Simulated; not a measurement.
# AlAsH3 (doublet): inputs that go wrong at a displaced geometry (v2)

3 inputs are run for AlAsH3 (doublet) as typed; the log has to tell whether the result can be used and what must change.

The runs use an electronic-structure code, Gaussian basis; the settings change from run to run.

18 further runs of the same task are left out: 7 that didn't finish, 11 set aside as unsound or not needed. Runs told in other sessions of the task aren't counted.

**1. The system**

The geometry is a PBE0/def2-TZVP stationary point (not a proven minimum) with its atoms shifted at random (size 0.100 Å). No spin-orbit coupling is included. The filled d shell of As may be among the frozen orbitals whatever the setting's name suggests.

5 atoms, charge 0, spin multiplicity 2.

Atoms are counted from 1 here; the program's logs count them from 0.

Bond lengths: Al1–As2 2.456 Å, Al1–H3 1.595 Å, As2–H4 1.624 Å, As2–H5 1.655 Å. Angles: As2–Al1–H3 114.7°, Al1–As2–H4 84.1°, Al1–As2–H5 94.0°, H4–As2–H5 87.6°.

Geometry (Å):

```xyz
5

Al    0.15063   -0.13586    1.78244
As   -0.08211    0.04055   -0.65592
H    -0.01469    1.24224    2.56849
H     1.37166    0.76022   -0.57511
H     0.71426   -1.37971   -0.95164
```

**2. Attempt 1**

File in.yaml:

```yaml
crystal:
  periodic: [false, false, false]
  atoms:
    - {symbol: Al, position_ang: [0.150631, -0.135858, 1.782439]}
    - {symbol: As, position_ang: [-0.082111, 0.040549, -0.655925]}
    - {symbol: H, position_ang: [-0.014694, 1.242236, 2.568491]}
    - {symbol: H, position_ang: [1.371656, 0.760220, -0.575108]}
    - {symbol: H, position_ang: [0.714260, -1.379712, -0.951635]}
basis:
  gaussian: {orbitals: cc-pVDZ}
magnetization: {spin_polarized: false, initial_magnetization: 1}
correlation: {method: sc_nevpt2, electrons: outside_noble_gas, active_space: {window: {electrons: 1, orbitals: 2}, states: [{multiplicity: 2, weights: [0.5, 1, 0.5, 1]}], root: 0}}
output: {forces: true}
```

On the command line:

```bash
$ dft run in.yaml --threads 1 --pin off --events-out ev --progress --plain --max-ram 2393MiB
```

Standard output:

```text
Functional definition: HF
  name "HF"
  cite "Fock, Z. Phys. 61, 126 (1930) doi:10.1007/BF01340294"
  parent pbe
  exchange = exact_x
  correlation = 0
1192 factors; integrals over basis functions are off by at most 1.5e-7 eV
mean field evaluation 1: about -67423.2127 eV, gradient 9.2e0 eV
mean field evaluation 2: about -67423.2375 eV, gradient 9.2e0 eV
mean field evaluation 4: about -67424.1287 eV, gradient 1.3e0 eV
mean field evaluation 8: about -67424.1553 eV, gradient 3.4e-4 eV
mean field -67424.15530959 eV, -2477.7920058934 hartree, gradient 2.9e-6 eV, S^2 0.750000; 0 other end points of the search recorded, 0 dependent functions left out
reference -67424.15530959 eV, -2477.7920058934 hartree; 25, 24 occupied and 35, 36 virtual orbitals, 1192 factors
Error: 4 states are sought, and the space of determinants holds 2 states of this symmetry and spin
```

Run time: 2 s. Hardware: 1 thread of Arm Neoverse V1, shared host.

**Diagnosis.** The run stopped with an error. It says: «4 states are sought, and the space of determinants holds 2 states of this symmetry and spin». Cure: ask for fewer states or enlarge the space.

**3. Attempt 2**

File in.yaml:

```yaml
crystal:
  periodic: [false, false, false]
  atoms:
    - {symbol: Al, position_ang: [0.150631, -0.135858, 1.782439]}
    - {symbol: As, position_ang: [-0.082111, 0.040549, -0.655925]}
    - {symbol: H, position_ang: [-0.014694, 1.242236, 2.568491]}
    - {symbol: H, position_ang: [1.371656, 0.760220, -0.575108]}
    - {symbol: H, position_ang: [0.714260, -1.379712, -0.951635]}
basis:
  gaussian: {orbitals: STO-3G}
magnetization: {spin_polarized: false, initial_magnetization: 1}
hamiltonian: {xc: {name: B3LYP}}
correlation: {method: dmrg, electrons: valence}
accuracy: high
```

Same command.

Standard output:

```text
Error: YAML parse error: error: line 13 column 23: unknown variant `dmrg`, expected one of mp2, rpa, ccsd, ccsd_t, bccd, bccd_t, ccsdt, ccsdt_q, ccsdt_q_b, ccsdtq, fci, sc_nevpt2, fic_nevpt4_sd, fic_mrcisd_q, fic_mrcisd_q_relaxed
  --> <input>:13:23
   |
11 | magnetization: {spin_polarized: false, initial_magnetization: 1}
12 | hamiltonian: {xc: {name: B3LYP}}
13 | correlation: {method: dmrg, electrons: valence}
   |                       ^ unknown variant `dmrg`, expected one of mp2, rpa, ccsd, ccsd_t, bccd, bccd_t, ccsdt, ccsdt_q, ccsdt_q_b, ccsdtq, fci, sc_nevpt2, fic_nevpt4_sd, fic_mrcisd_q, fic_mrcisd_q_relaxed
14 | accuracy: high
   |
```

Run time: 0.03 s. Hardware: 1 thread of Arm Neoverse V1, shared host.

Diagnosis: The run was refused. The method's name isn't one that the program knows. Cure: name one from the list in the message.

**4. Attempt 3**

File in.yaml:

```yaml
crystal:
  periodic: [false, false, false]
  atoms:
    - {symbol: Al, position_ang: [0.079714, -0.071896, 0.943267]}
    - {symbol: As, position_ang: [-0.043453, 0.021459, -0.347116]}
    - {symbol: H, position_ang: [-0.007776, 0.657391, 1.359245]}
    - {symbol: H, position_ang: [0.725880, 0.402308, -0.304347]}
    - {symbol: H, position_ang: [0.377986, -0.730144, -0.503605]}
basis:
  gaussian: {orbitals: cc-pVDZ}
magnetization: {spin_polarized: false, initial_magnetization: 1}
correlation: {active_space: {ras: {orbitals: [10, 1, 35], electrons: 21, max_holes: 2, max_particles: 2}, fixed_orbitals: true}}
```

The command is unchanged.

Standard output:

```text
Functional definition: HF
  name "HF"
  cite "Fock, Z. Phys. 61, 126 (1930) doi:10.1007/BF01340294"
  parent pbe
  exchange = exact_x
  correlation = 0
639 factors; integrals over basis functions are off by at most 6.6e-4 eV
mean field evaluation 1: about -67351.5797 eV, gradient 1.5e1 eV
mean field evaluation 2: about -67351.5912 eV, gradient 1.5e1 eV
mean field evaluation 4: about -67352.6941 eV, gradient 1.4e0 eV
mean field evaluation 8: about -67352.7163 eV, gradient 6.5e-2 eV
mean field -67352.71650297 eV, -2475.1666781730 hartree, gradient 2.1e-6 eV, S^2 0.750000; 0 other end points of the search recorded, 0 dependent functions left out
reference -67352.71650297 eV, -2475.1666781730 hartree; 25, 24 occupied and 35, 36 virtual orbitals, 639 factors
state -67358.76617151 eV, -2475.3889993914 hartree
Total energy: -67358.76617151 eV, -2475.3889993914 hartree
```

It took 39 s on 1 thread of Arm Neoverse V1, shared host.

Diagnosis: The run converged, which proves nothing about the input. The coordinates are scaled by the bohr-ångström factor. The shortest distance is 0.84 Å, against 1.60 Å in the geometry of step 1. Its energy belongs to another geometry. Fix: restore the coordinates in ångström.

**5. Summary**

| attempt | level | ended | cause | time |
| --- | --- | --- | --- | --- |
| 1 | NEVPT2(1,2)/cc-pVDZ | stopped by an error | 4 states are sought, and the space of determinants holds 2 states of this symmetry and spin | 2 s |
| 2 | 'dmrg'/STO-3G | refused | the method's name isn't one that the program knows | 0.03 s |
| 3 | CISD/cc-pVDZ | converged | the coordinates are scaled by the bohr-ångström factor | 39 s |

1 stopped by an error, 1 refused, 1 converged. The input that converges on a wrong geometry or spin is the dangerous one: no error points at it, so geometry and ⟨S²⟩ have to be checked.
